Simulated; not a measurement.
**C2H3InS: single points with varied inputs**

How do the results and run time of C2H3InS respond when the settings are drawn wide?

Program: an electronic-structure code, Gaussian basis. Level of theory: the settings change from run to run. These are calculated values, not measurements.

### 1 The geometry

The structure was relaxed beforehand with PBE0-D4 in a triple-zeta def2 set. In takes a core potential in def2 sets; no spin-orbit term is included.

SMILES `C1=[CH][InH][S]1`, 7 atoms, charge 0, spin multiplicity 1.

Atoms are counted from 1 here; the program's logs count them from 0.

Bond lengths: C1–C2 1.341 Å, C1–S4 1.775 Å, C1–H5 1.090 Å, C2–In3 2.116 Å, C2–H6 1.083 Å, In3–S4 2.485 Å, In3–H7 1.698 Å. Angles: C2–C1–S4 119.2°, C2–C1–H5 124.3°, S4–C1–H5 116.5°, C1–C2–In3 95.9°, C1–C2–H6 124.6°, In3–C2–H6 139.5°, C2–In3–S4 71.2°, C2–In3–H7 156.9°, S4–In3–H7 131.9°, C1–S4–In3 73.7°.

### 2 MP2/def2-TZVP

This run has multiplicity 3, atoms shaken by 0.03 Å.

Contents of in.yaml:

```yaml
crystal:
  periodic: [false, false, false]
  atoms:
    - {symbol: C, position_ang: [-0.907153, 0.550544, -0.328922]}
    - {symbol: C, position_ang: [-0.042543, 0.723225, 0.567580]}
    - {symbol: In, position_ang: [1.113820, -1.018375, 0.186097]}
    - {symbol: S, position_ang: [-0.739464, -0.743577, -1.533472]}
    - {symbol: H, position_ang: [-1.786960, 1.246717, -0.553927]}
    - {symbol: H, position_ang: [-0.046578, 1.498577, 1.389035]}
    - {symbol: H, position_ang: [2.423818, -2.172927, 0.294545]}
basis:
  gaussian: {orbitals: def2-TZVP}
magnetization: {spin_polarized: true, initial_magnetization: 2}
hamiltonian: {xc: {name: HF}}
correlation: {method: mp2}
```

Run with:

```
> dft run in.yaml --threads 2 --pin off --events-out ev --progress --plain --max-ram 4352MiB
```

What it wrote:

```text
Functional definition: HF
  name "HF"
  cite "Fock, Z. Phys. 61, 126 (1930) doi:10.1007/BF01340294"
  parent pbe
  exchange = exact_x
  correlation = 0
1251 factors; integrals over basis functions are off by at most 1.2e-3 eV
mean field evaluation 1: about -18066.5762 eV, gradient 2.8e1 eV
mean field evaluation 2: about -18066.5852 eV, gradient 2.8e1 eV
mean field evaluation 4: about -18071.1050 eV, gradient 3.6e0 eV
mean field evaluation 8: about -18071.6993 eV, gradient 6.8e-1 eV
mean field evaluation 16: about -18071.7301 eV, gradient 1.9e-6 eV
mean field evaluation 32: about -18070.3139 eV, gradient 8.6e-1 eV
mean field -18071.73013894 eV, -664.1238331472 hartree, gradient 1.9e-6 eV, S^2 2.054594; 7 other end points of the search recorded, 0 dependent functions left out
11 core orbitals not correlated: weight in the atoms' cores, before any rotation towards them, 1.000 or more for the frozen orbitals, at most 0.000 for the correlated occupied ones
reference -18071.73013894 eV, -664.1238331472 hartree; 16, 14 occupied and 140, 142 virtual orbitals, 1251 factors
second order -20.04323305 eV of doubles, -0.00000000 eV of singles
Total energy: -18091.77337198 eV, -664.8604083759 hartree
```

Run time: 14 s. Hardware: 2 threads of Arm Neoverse V1, shared host; peak memory 0.48 GiB.

⟨S²⟩ 2.055.

### 3 RPBE/def2-mTZVP

This run has multiplicity 3, restricted open-shell orbitals, density fitting with def2-universal-jkfit, a point charge of -1.00 e beside it.

Contents of in.yaml:

```yaml
crystal:
  periodic: [false, false, false]
  atoms:
    - {symbol: C, position_ang: [-0.916217, 0.555408, -0.365904]}
    - {symbol: C, position_ang: [-0.038610, 0.682155, 0.639510]}
    - {symbol: In, position_ang: [1.125059, -1.008064, 0.124941]}
    - {symbol: S, position_ang: [-0.730458, -0.785755, -1.513039]}
    - {symbol: H, position_ang: [-1.755984, 1.229244, -0.537014]}
    - {symbol: H, position_ang: [-0.069097, 1.465017, 1.387421]}
    - {symbol: H, position_ang: [2.385308, -2.138014, 0.264094]}
basis:
  gaussian: {orbitals: def2-mTZVP, fitting: {mean_field: def2-universal-jkfit}, point_charges: [{charge: -1.00, position_ang: [6.507, 0.652, 0.358]}]}
magnetization: {spin_polarized: false, initial_magnetization: 2}
hamiltonian: {xc: {name: RPBE}}
output: {forces: true}
```

The command is unchanged.

What it wrote (excerpt; [...] marks lines left out):

```text
Functional definition: RPBE
  name "RPBE"
  cite "Hammer, Hansen & Nørskov, Phys. Rev. B 59, 7413 (1999) doi:10.1103/PhysRevB.59.7413"
  cite "Perdew, Burke & Ernzerhof, Phys. Rev. Lett. 77, 3865 (1996) doi:10.1103/PhysRevLett.77.3865"
[...]
550 factors; integrals over basis functions are off by at most 5.8e-1 eV
[...]
mean field -18130.38787305 eV, -666.2794651163 hartree, gradient 5.2e-5 eV, S^2 2.000000; 3 other end points of the search recorded, 0 dependent functions left out
[...]
reference -18130.38793136 eV, -666.2794672592 hartree; 27, 25 occupied and 78, 80 virtual orbitals, 550 factors
Total energy: -18130.38793136 eV, -666.2794672592 hartree
Atom 0 at    -0.916217     0.555408    -0.365904 Å, force    -3.814300     0.155899    -3.680498 eV/Å
Atom 1 at    -0.038610     0.682155     0.639510 Å, force     2.953135    -0.565650     2.265808 eV/Å
Atom 2 at     1.125059    -1.008064     0.124941 Å, force     1.792146    -0.694897     1.346285 eV/Å
Atom 3 at    -0.730458    -0.785755    -1.513039 Å, force    -0.652687     0.910435     0.197560 eV/Å
Atom 4 at    -1.755984     1.229244    -0.537014 Å, force    -0.266332     0.035561    -0.174410 eV/Å
Atom 5 at    -0.069097     1.465017     1.387421 Å, force    -0.010775     0.236686     0.195938 eV/Å
Atom 6 at     2.385308    -2.138014     0.264094 Å, force     0.037871    -0.074495    -0.158323 eV/Å
Dipole moment:     0.241421     0.211955     0.106796 e Å
```

Wall time 7 s (2 threads of Arm Neoverse V1, shared host).

Largest force 5.303 eV/Å, dipole 1.63 D.

### 4 r2SCAN50/def2-TZVP

This run has multiplicity 3, atoms shaken by 0.08 Å, finite nuclei.

Contents of in.yaml:

```yaml
crystal:
  periodic: [false, false, false]
  atoms:
    - {symbol: C, position_ang: [-1.020380, 0.681500, -0.319540]}
    - {symbol: C, position_ang: [0.004773, 0.649284, 0.682570]}
    - {symbol: In, position_ang: [1.307137, -1.050313, 0.026783]}
    - {symbol: S, position_ang: [-0.829269, -0.807183, -1.584423]}
    - {symbol: H, position_ang: [-1.817701, 1.340549, -0.517277]}
    - {symbol: H, position_ang: [-0.061912, 1.246406, 1.348978]}
    - {symbol: H, position_ang: [2.319226, -2.195183, 0.170104]}
basis:
  gaussian: {orbitals: def2-TZVP, nuclear_model: gaussian}
magnetization: {spin_polarized: true, initial_magnetization: 2}
hamiltonian: {xc: {name: r2SCAN50}}
```

Launched as before.

What it wrote (excerpt; [...] marks lines left out):

```text
Functional definition: r2SCAN50
  name "r2SCAN50"
  cite "Bursch, Neugebauer, Ehlert & Grimme, J. Chem. Phys. 156, 134105 (2022) doi:10.1063/5.0086040"
  cite "Furness, Kaplan, Ning, Perdew & Sun, J. Phys. Chem. Lett. 11, 8208 (2020) doi:10.1021/acs.jpclett.0c02405"
  cite "Furness, Kaplan, Ning, Perdew & Sun, J. Phys. Chem. Lett. 11, 9248 (2020) doi:10.1021/acs.jpclett.0c03077"
  parent r2scan
[...]
1393 factors; their error is unknown
[...]
mean field -18125.45271557 eV, -666.0981014240 hartree, gradient 3.3e-5 eV, S^2 2.024907; 6 other end points of the search recorded, 0 dependent functions left out
reference -18125.45272958 eV, -666.0981019390 hartree; 27, 25 occupied and 140, 142 virtual orbitals, 1393 factors
Total energy: -18125.45272958 eV, -666.0981019390 hartree
```

It took 46 s on 2 threads of Arm Neoverse V1, shared host; peak memory 0.83 GiB.

⟨S²⟩ 2.025.

### 5 BHLYP/def2-SVP

Options: high accuracy.

Contents of in.yaml:

```yaml
crystal:
  periodic: [false, false, false]
  atoms:
    - {symbol: C, position_ang: [-0.916217, 0.555408, -0.365904]}
    - {symbol: C, position_ang: [-0.038610, 0.682155, 0.639510]}
    - {symbol: In, position_ang: [1.125059, -1.008064, 0.124941]}
    - {symbol: S, position_ang: [-0.730458, -0.785755, -1.513039]}
    - {symbol: H, position_ang: [-1.755984, 1.229244, -0.537014]}
    - {symbol: H, position_ang: [-0.069097, 1.465017, 1.387421]}
    - {symbol: H, position_ang: [2.385308, -2.138014, 0.264094]}
basis:
  gaussian: {orbitals: def2-SVP}
hamiltonian: {xc: {name: BHLYP}}
accuracy: high
output: {forces: true}
```

Launched as before.

What it wrote (excerpt; [...] marks lines left out):

```text
Functional definition: BHLYP
  name "BHLYP"
  cite "Becke, J. Chem. Phys. 98, 1372 (1993) doi:10.1063/1.464304"
  cite "Becke, Phys. Rev. A 38, 3098 (1988) doi:10.1103/PhysRevA.38.3098"
  cite "Lee, Yang & Parr, Phys. Rev. B 37, 785 (1988) doi:10.1103/PhysRevB.37.785"
[...]
2062 factors; integrals over basis functions are off by at most 3.4e-9 eV
[...]
mean field -18122.14453250 eV, -665.9765279387 hartree, gradient 3.8e-8 eV, S^2 0.000000; 0 other end points of the search recorded, 0 dependent functions left out
[...]
reference -18122.14455930 eV, -665.9765289236 hartree; 26, 26 occupied and 61, 61 virtual orbitals, 2062 factors
Total energy: -18122.14455930 eV, -665.9765289236 hartree
Atom 0 at    -0.916217     0.555408    -0.365904 Å, force    -0.007129     0.217707     0.211676 eV/Å
Atom 1 at    -0.038610     0.682155     0.639510 Å, force    -0.148615     0.164338     0.013851 eV/Å
Atom 2 at     1.125059    -1.008064     0.124941 Å, force     0.295953    -0.242582     0.055179 eV/Å
Atom 3 at    -0.730458    -0.785755    -1.513039 Å, force    -0.140886    -0.203540    -0.344090 eV/Å
Atom 4 at    -1.755984     1.229244    -0.537014 Å, force    -0.018167     0.046532     0.027092 eV/Å
Atom 5 at    -0.069097     1.465017     1.387421 Å, force    -0.032855     0.042397     0.009128 eV/Å
Atom 6 at     2.385308    -2.138014     0.264094 Å, force     0.051699    -0.024852     0.027163 eV/Å
Dipole moment:     0.435208    -0.014231     0.421972 e Å
```

Run time: 8 s. Hardware: 2 threads of Arm Neoverse V1, shared host.

Largest force 0.424 eV/Å, dipole 2.91 D.

### 6 B2GP-PLYP/def2-mTZVP

Set apart from the defaults: charge -1, multiplicity 2, atoms shaken by 0.08 Å.

Contents of in.yaml:

```yaml
crystal:
  periodic: [false, false, false]
  atoms:
    - {symbol: C, position_ang: [-0.952266, 0.585667, -0.334209]}
    - {symbol: C, position_ang: [-0.059296, 0.798264, 0.829386]}
    - {symbol: In, position_ang: [1.040262, -0.960310, 0.147363]}
    - {symbol: S, position_ang: [-0.715666, -0.751916, -1.597004]}
    - {symbol: H, position_ang: [-1.701733, 1.259932, -0.601887]}
    - {symbol: H, position_ang: [-0.074985, 1.543338, 1.333373]}
    - {symbol: H, position_ang: [2.471070, -2.055304, 0.272157]}
basis:
  gaussian: {orbitals: def2-mTZVP}
total_charge: -1
magnetization: {spin_polarized: true, initial_magnetization: 1}
hamiltonian: {xc: {name: B2GP-PLYP}}
```

Launched as before.

What it wrote (excerpt; [...] marks lines left out):

```text
Functional definition: B2GP-PLYP
  name "B2GP-PLYP"
  cite "Karton, Tarnopolsky, Lamère, Schatz & Martin, J. Phys. Chem. A 112, 12868 (2008) doi:10.1021/jp801805p"
  cite "Becke, Phys. Rev. A 38, 3098 (1988) doi:10.1103/PhysRevA.38.3098"
  cite "Lee, Yang & Parr, Phys. Rev. B 37, 785 (1988) doi:10.1103/PhysRevB.37.785"
[...]
1088 factors; integrals over basis functions are off by at most 1.1e-3 eV
[...]
mean field -18106.97745086 eV, -665.4191479690 hartree, gradient 6.2e-6 eV, S^2 0.894534; 2 other end points of the search recorded, 0 dependent functions left out
11 core orbitals not correlated: weight in the atoms' cores, before any rotation towards them, 1.000 or more for the frozen orbitals, at most 0.000 for the correlated occupied ones
reference -18106.97757624 eV, -665.4191525768 hartree; 16, 15 occupied and 78, 79 virtual orbitals, 1088 factors
second order -16.85662096 eV of doubles, -0.00000000 eV of singles
Total energy: -18113.04595979 eV, -665.6421615587 hartree
```

It took 7.5 s on 2 threads of Arm Neoverse V1, shared host.

⟨S²⟩ 0.895. The spin excess of 0.14 shows a contaminated determinant.

### 7 LC-wPBE/def2-SVP

Set apart from the defaults: charge +1, multiplicity 2, the search for lower states set to light.

Contents of in.yaml:

```yaml
crystal:
  periodic: [false, false, false]
  atoms:
    - {symbol: C, position_ang: [-0.916217, 0.555408, -0.365904]}
    - {symbol: C, position_ang: [-0.038610, 0.682155, 0.639510]}
    - {symbol: In, position_ang: [1.125059, -1.008064, 0.124941]}
    - {symbol: S, position_ang: [-0.730458, -0.785755, -1.513039]}
    - {symbol: H, position_ang: [-1.755984, 1.229244, -0.537014]}
    - {symbol: H, position_ang: [-0.069097, 1.465017, 1.387421]}
    - {symbol: H, position_ang: [2.385308, -2.138014, 0.264094]}
basis:
  gaussian: {orbitals: def2-SVP}
total_charge: 1
magnetization: {spin_polarized: true, initial_magnetization: 1}
hamiltonian: {xc: {name: LC-wPBE}}
scf: {lower_state_search: light}
output: {forces: true}
```

The command is unchanged.

What it wrote (excerpt; [...] marks lines left out):

```text
Functional definition: LC-wPBE
  name "LC-wPBE"
  cite "Vydrov & Scuseria, J. Chem. Phys. 125, 234109 (2006) doi:10.1063/1.2409292"
  cite "Heyd & Scuseria, J. Chem. Phys. 120, 7274 (2004) doi:10.1063/1.1668634"
  cite "Ernzerhof & Perdew, J. Chem. Phys. 109, 3313 (1998) doi:10.1063/1.476928"
  cite "Perdew, Burke & Ernzerhof, Phys. Rev. Lett. 77, 3865 (1996) doi:10.1103/PhysRevLett.77.3865"
  parent pbe
[...]
1011 factors; their error is unknown
331 factors; integrals over basis functions are off by at most 1.7e-5 eV
[...]
mean field -18113.80564284 eV, -665.6700793959 hartree, gradient 2.8e-5 eV, S^2 0.788888; 2 other end points of the search recorded, 0 dependent functions left out
[...]
reference -18113.80564285 eV, -665.6700793961 hartree; 26, 25 occupied and 61, 62 virtual orbitals, 1011 factors
Total energy: -18113.80564285 eV, -665.6700793961 hartree
Atom 0 at    -0.916217     0.555408    -0.365904 Å, force    -1.401982    -0.545576    -1.945036 eV/Å
Atom 1 at    -0.038610     0.682155     0.639510 Å, force     1.070127    -0.750822     0.325217 eV/Å
Atom 2 at     1.125059    -1.008064     0.124941 Å, force     1.762177    -0.717672     1.051759 eV/Å
Atom 3 at    -0.730458    -0.785755    -1.513039 Å, force    -0.710774     1.311009     0.590814 eV/Å
Atom 4 at    -1.755984     1.229244    -0.537014 Å, force    -0.273273     0.146878    -0.128717 eV/Å
Atom 5 at    -0.069097     1.465017     1.387421 Å, force    -0.070619     0.299596     0.227151 eV/Å
Atom 6 at     2.385308    -2.138014     0.264094 Å, force    -0.375656     0.256587    -0.121189 eV/Å
Dipole moment:    -0.111412     0.240934     0.127997 e Å
```

Run time: 4.4 s. Hardware: 2 threads of Arm Neoverse V1, shared host.

Largest force 2.459 eV/Å, ⟨S²⟩ 0.789.

### 8 r2SCAN/def2-mTZVP

This run has charge -1, multiplicity 2, D3(BJ) with three-body dispersion, relativity set to scalar, the search for lower states set to off.

in.yaml, as its differences from that of step 7:

```diff
@@ -11,7 +11,7 @@
 basis:
-  gaussian: {orbitals: def2-SVP}
-total_charge: 1
+  gaussian: {orbitals: def2-mTZVP}
+total_charge: -1
 magnetization: {spin_polarized: true, initial_magnetization: 1}
-hamiltonian: {xc: {name: LC-wPBE}}
-scf: {lower_state_search: light}
+hamiltonian: {xc: {name: r2SCAN}, dispersion: d3bjatm, pseudopotentials: {relativity: scalar}}
+scf: {lower_state_search: off}
 output: {forces: true}
```

Launched as before.

What it wrote (excerpt; [...] marks lines left out):

```text
Functional definition: r2SCAN
  name "r2SCAN"
  cite "Furness, Kaplan, Ning, Perdew & Sun, J. Phys. Chem. Lett. 11, 8208 (2020) doi:10.1021/acs.jpclett.0c02405"
  cite "Furness, Kaplan, Ning, Perdew & Sun, J. Phys. Chem. Lett. 11, 9248 (2020) doi:10.1021/acs.jpclett.0c03077"
  parent r2scan
[...]
1090 factors; their error is unknown
[...]
mean field -18159.24196644 eV, -667.3398334904 hartree, gradient 7.1e-6 eV, S^2 0.762464; 0 other end points of the search recorded, 0 dependent functions left out
[...]
reference -18159.24199448 eV, -667.3398345208 hartree; 27, 26 occupied and 78, 79 virtual orbitals, 1090 factors
Total energy: -18159.28705496 eV, -667.3414904630 hartree
Relativity: scalar
Atom 0 at    -0.916217     0.555408    -0.365904 Å, force    -0.749447     0.344786    -0.406595 eV/Å
Atom 1 at    -0.038610     0.682155     0.639510 Å, force     0.470861    -0.163911     0.308222 eV/Å
Atom 2 at     1.125059    -1.008064     0.124941 Å, force     0.808015    -0.241784     0.569499 eV/Å
Atom 3 at    -0.730458    -0.785755    -1.513039 Å, force    -0.480052     0.012755    -0.468803 eV/Å
Atom 4 at    -1.755984     1.229244    -0.537014 Å, force    -0.143516     0.074895    -0.069836 eV/Å
Atom 5 at    -0.069097     1.465017     1.387421 Å, force    -0.068968     0.151705     0.081634 eV/Å
Atom 6 at     2.385308    -2.138014     0.264094 Å, force     0.163107    -0.178447    -0.014121 eV/Å
Dipole moment:     0.132309     0.114688     0.246596 e Å
Checks for a lower state left out: stability, starts, cluster_reference, orbital_swaps, neighbouring_geometries, increment
```

Run time: 6 s. Hardware: 2 threads of Arm Neoverse V1, shared host.

Largest force 1.018 eV/Å, ⟨S²⟩ 0.762.

### 9 B97M-V/def2-mTZVP

Options: a point charge of -1.00 e beside it.

in.yaml, as its differences from that of step 8:

```diff
@@ -11,7 +11,4 @@
 basis:
-  gaussian: {orbitals: def2-mTZVP}
-total_charge: -1
-magnetization: {spin_polarized: true, initial_magnetization: 1}
-hamiltonian: {xc: {name: r2SCAN}, dispersion: d3bjatm, pseudopotentials: {relativity: scalar}}
-scf: {lower_state_search: off}
+  gaussian: {orbitals: def2-mTZVP, point_charges: [{charge: -1.00, position_ang: [6.696, 0.842, 0.251]}]}
+hamiltonian: {xc: {name: B97M-V}}
 output: {forces: true}
```

Same command.

What it wrote (excerpt; [...] marks lines left out):

```text
Functional definition: B97M-V
  name "B97M-V"
  cite "Mardirossian & Head-Gordon, J. Chem. Phys. 142, 074111 (2015) doi:10.1063/1.4907719"
  cite "Becke, J. Chem. Phys. 107, 8554 (1997) doi:10.1063/1.475007"
  cite "Vydrov & Van Voorhis, J. Chem. Phys. 133, 244103 (2010) doi:10.1063/1.3521275"
  # Of w^i u^j: cxij and so on, Table III.
[...]
  gx(w, u) = cx00 + cx01*u + cx02*u^2 + (cx10 + cx11*u)*w
  gss(w, u) = css00 + css02*u^2 + css10*w + (css32*w^3 + css42*w^4)*u^2
  gos(w, u) = cos00 + cos01*u + cos03*u^3 + cos10*w + cos32*w^3*u^2
[...]
      + integral(e_c_pw_mod_opposite_spin*gos(b97_w_opposite, b97_u_opposite)) + vv10(b, c)
1090 factors; their error is unknown
[...]
mean field -18129.37896218 eV, -666.2423883257 hartree, gradient 1.2e-5 eV, S^2 0.000000; 0 other end points of the search recorded, 0 dependent functions left out
[...]
reference -18129.37903207 eV, -666.2423908941 hartree; 26, 26 occupied and 79, 79 virtual orbitals, 1090 factors
Total energy: -18129.37903207 eV, -666.2423908941 hartree
Atom 0 at    -0.916217     0.555408    -0.365904 Å, force    -0.061316     0.307938     0.307688 eV/Å
Atom 1 at    -0.038610     0.682155     0.639510 Å, force    -0.234600     0.156756     0.086407 eV/Å
Atom 2 at     1.125059    -1.008064     0.124941 Å, force     0.528743     0.051562     0.128988 eV/Å
Atom 3 at    -0.730458    -0.785755    -1.513039 Å, force    -0.304744    -0.202934    -0.446640 eV/Å
Atom 4 at    -1.755984     1.229244    -0.537014 Å, force     0.062768    -0.032471    -0.021031 eV/Å
Atom 5 at    -0.069097     1.465017     1.387421 Å, force    -0.034553    -0.003107    -0.088281 eV/Å
Atom 6 at     2.385308    -2.138014     0.264094 Å, force     0.124188    -0.252881     0.027545 eV/Å
Dipole moment:     0.652826     0.004955     0.481943 e Å
```

It took 9 s on 2 threads of Arm Neoverse V1, shared host.

Largest force 0.578 eV/Å, dipole 3.90 D.

### 10 SPW92/ANO-RCC-VTZP

in.yaml, as its differences from that of step 9:

```diff
@@ -11,4 +11,3 @@
 basis:
-  gaussian: {orbitals: def2-mTZVP, point_charges: [{charge: -1.00, position_ang: [6.696, 0.842, 0.251]}]}
-hamiltonian: {xc: {name: B97M-V}}
-output: {forces: true}
+  gaussian: {orbitals: ANO-RCC-VTZP}
+hamiltonian: {xc: {name: SPW92}}
```

Same command.

What it wrote:

```text
Functional definition: SPW92
  name "SPW92"
  cite "Dirac, Proc. Camb. Phil. Soc. 26, 376 (1930) doi:10.1017/S0305004100016108"
  cite "Slater, Phys. Rev. 81, 385 (1951) doi:10.1103/PhysRev.81.385"
  cite "Perdew & Wang, Phys. Rev. B 45, 13244 (1992) doi:10.1103/PhysRevB.45.13244"
  exchange = slater_x
  correlation = pw_c
1537 factors; their error is unknown
mean field evaluation 1: about -172783.2912 eV, gradient 8.4e1 eV
mean field evaluation 2: about -172583.2614 eV, gradient 2.1e2 eV
mean field evaluation 4: about -172796.9392 eV, gradient 3.7e1 eV
mean field evaluation 8: about -172800.5053 eV, gradient 3.3e-1 eV
mean field evaluation 16: about -172800.4469 eV, gradient 1.8e-3 eV
mean field -172800.44692055 eV, -6350.2992959806 hartree, gradient 4.7e-5 eV, S^2 0.000000; 0 other end points of the search recorded, 0 dependent functions left out
reference -172800.44699376 eV, -6350.2992986708 hartree; 40, 40 occupied and 164, 164 virtual orbitals, 1537 factors
Total energy: -172800.44699376 eV, -6350.2992986708 hartree
Relativity: scalar
```

It took 5.5 s on 2 threads of Arm Neoverse V1, shared host.

### 11 The runs in one table

```csv
level,charge,multiplicity,geometry,functions,energy (eV),time
MP2/def2-TZVP,0,3,shaken,167,-18091.773,14 s
RPBE/def2-mTZVP,0,3,"relaxed, point charge",105,-18130.388,7 s
r2SCAN50/def2-TZVP,0,3,shaken,167,-18125.453,46 s
BHLYP/def2-SVP,0,1,relaxed,87,-18122.145,8 s
B2GP-PLYP/def2-mTZVP,-1,2,shaken,105,-18113.046,7.5 s
LC-wPBE/def2-SVP,1,2,relaxed,87,-18113.806,4.4 s
r2SCAN/def2-mTZVP,-1,2,relaxed,105,-18159.287,6 s
B97M-V/def2-mTZVP,0,1,"relaxed, point charge",105,-18129.379,9 s
SPW92/ANO-RCC-VTZP,0,1,relaxed,204,-172800.447,5.5 s
```

### 12 Results

```
                                         quantity                     value
                                             runs                         9
                                         quickest   LC-wPBE/def2-SVP, 4.4 s
                                          slowest  r2SCAN50/def2-TZVP, 46 s
spread of total energies, same state and geometry               154678.3 eV
```

In words: Run time spans a factor of 10, from LC-wPBE/def2-SVP to r2SCAN50/def2-TZVP. The jobs differ in tasks and options as well as level. The totals spread over 154678 eV; they can't be compared across methods or bases. Some of these runs are scalar-relativistic and others not, which shifts the totals of all-electron atoms past neon by eV; core potentials, where a basis has them, take the core out of the total altogether. At the PBE0-D4/def2-TZVP geometry and in the same state, runs without warnings or point charges leave forces up to 0.42 eV/Å (BHLYP/def2-SVP).
